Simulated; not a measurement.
Program: an electronic-structure code.

input.yaml

```yaml
crystal:
  lattice:
    - [6.429467, 0.0, 0.0]
    - [0.0, 6.429467, 0.0]
    - [0.0, 0.0, 17.514644]
  atoms:
    - { symbol: Si, position: [-0.00047554, -3.9e-07, 0.20310711] }
    - { symbol: Si, position: [0.25, 0.25, 0.1306004] }
    - { symbol: W, position: [0.0, 0.0, 0.0570951] }
    - { symbol: Si, position: [0.19804662, 0.27402498, 0.43884819] }
    - { symbol: Si, position: [0.01173201, -0.00676622, 0.35484835] }
    - { symbol: W, position: [0.24993036, 0.25488399, 0.28022577] }
    - { symbol: Si, position: [-0.00236928, 0.49967743, 0.20289044] }
    - { symbol: Si, position: [0.25, 0.75, 0.1306004] }
    - { symbol: W, position: [0.0, 0.5, 0.0570951] }
    - { symbol: Si, position: [0.26679074, 0.73138525, 0.42881877] }
    - { symbol: Si, position: [0.00573964, 0.50501064, 0.3535597] }
    - { symbol: W, position: [0.25112959, 0.75024726, 0.27728466] }
    - { symbol: Si, position: [0.500744, 0.00137414, 0.20277507] }
    - { symbol: Si, position: [0.75, 0.25, 0.1306004] }
    - { symbol: W, position: [0.5, 0.0, 0.0570951] }
    - { symbol: Si, position: [0.78964823, 0.2092331, 0.43402284] }
    - { symbol: Si, position: [0.48481583, 0.0021332, 0.35339114] }
    - { symbol: W, position: [0.75082126, 0.24591944, 0.28172292] }
    - { symbol: Si, position: [0.50308956, 0.49811718, 0.20334862] }
    - { symbol: Si, position: [0.75, 0.75, 0.1306004] }
    - { symbol: W, position: [0.5, 0.5, 0.0570951] }
    - { symbol: Si, position: [0.72584839, 0.82834054, 0.43553382] }
    - { symbol: Si, position: [0.49746268, 0.50006101, 0.35732671] }
    - { symbol: W, position: [0.74919316, 0.74787458, 0.28347773] }
    - { symbol: C, position: [0.74589018, 0.71834538, 0.53548769] }
    - { symbol: H, position: [0.62502688, 0.79296262, 0.57044237] }
    - { symbol: H, position: [0.72328598, 0.5491088, 0.5366251] }
    - { symbol: H, position: [0.89978959, 0.75702788, 0.55882177] }
basis:
  ecutwfc: 420.0
kpoints:
  mp_grid: { grid: [3, 3, 1] }
hamiltonian:
  xc: pbe
  pseudopotentials: { kind: paw, paw: { folder: soft_1 } }
scf:
  occupations: { method: fermi_dirac, width: 0.15 }
  lower_state_search: "off"
  max_iter: 2
neb:
  images: 5
  f_tol: 0.05
  initial_path: idpp
  max_iterations: 8
  optimiser: lbfgs
  spring: 1.0
  constraints: [{ sites: [1, 2, 7, 8, 13, 14, 19, 20] }]
  final_atoms:
    - { symbol: Si, position: [-0.00463414, 0.0013817, 0.20265494] }
    - { symbol: Si, position: [0.24999999, 0.24999999, 0.13060042] }
    - { symbol: W, position: [0.0, 0.0, 0.05709508] }
    - { symbol: Si, position: [0.26796878, 0.23424532, 0.43205902] }
    - { symbol: Si, position: [0.01039314, 0.00419938, 0.35241028] }
    - { symbol: W, position: [0.25517022, 0.24664626, 0.27680045] }
    - { symbol: Si, position: [-0.00231096, 0.49786355, 0.20327693] }
    - { symbol: Si, position: [0.24999999, 0.74999996, 0.13060042] }
    - { symbol: W, position: [0.0, 0.49999997, 0.05709508] }
    - { symbol: Si, position: [0.21132389, 0.77357797, 0.43323845] }
    - { symbol: Si, position: [0.02044872, 0.49343206, 0.35402908] }
    - { symbol: W, position: [0.24399688, 0.75105398, 0.2770849] }
    - { symbol: Si, position: [0.5037373, -0.00135468, 0.20296388] }
    - { symbol: Si, position: [0.74999996, 0.24999999, 0.13060042] }
    - { symbol: W, position: [0.49999997, 0.0, 0.05709508] }
    - { symbol: Si, position: [0.65624314, 0.29050479, 0.43440499] }
    - { symbol: Si, position: [0.48561314, -0.00582779, 0.35416391] }
    - { symbol: W, position: [0.75160098, 0.25205275, 0.28562173] }
    - { symbol: Si, position: [0.50255054, 0.50120854, 0.20263193] }
    - { symbol: Si, position: [0.74999996, 0.74999996, 0.13060042] }
    - { symbol: W, position: [0.49999997, 0.49999997, 0.05709508] }
    - { symbol: Si, position: [0.81061734, 0.73378633, 0.43966555] }
    - { symbol: Si, position: [0.47951368, 0.51372822, 0.35079658] }
    - { symbol: W, position: [0.74836745, 0.75113056, 0.28495876] }
    - { symbol: C, position: [0.75409857, 0.49576322, 0.50403002] }
    - { symbol: H, position: [0.73090817, 0.93104825, 0.48157895] }
    - { symbol: H, position: [0.62911093, 0.53091045, 0.54498022] }
    - { symbol: H, position: [0.89740402, 0.45096034, 0.53400842] }
  order_check: true
```

Command:

```bash
$ dft run input.yaml --threads 4 --pin off --max-ram 10240MiB --backend cpu --events-out ev --progress --plain --runs-dir out
```

Problem. Does this input run?

Solution. No converged result was reached.

```
[...]
Error: did not converge after 2 iterations: dr2 = 4.14e1 (threshold 1.00e-7), under the density mixer `msr1`, which `scf.mixing.algorithm: auto` chose by the deck's other keys (type `scf.mixing.algorithm: msr1` to keep it); raise `scf.max_iter`, which need not help a stalled SCF, or adjust the mixing (`scf.mixing`) or, under a smearing, its width (`scf.occupations.width`, in either direction: another width is another result); this run sums exchange and correlation on more points than the dense …
```

Time and hardware: the run behind this (28 atoms in its input, 2 SCF iterations) lasted 8.3 s of wall time on 4 threads of Intel Xeon Platinum 8259CL (Skylake/Cascade Lake), with a peak memory of 2 GiB. The host was shared, so the time is rough. The program was a development build.
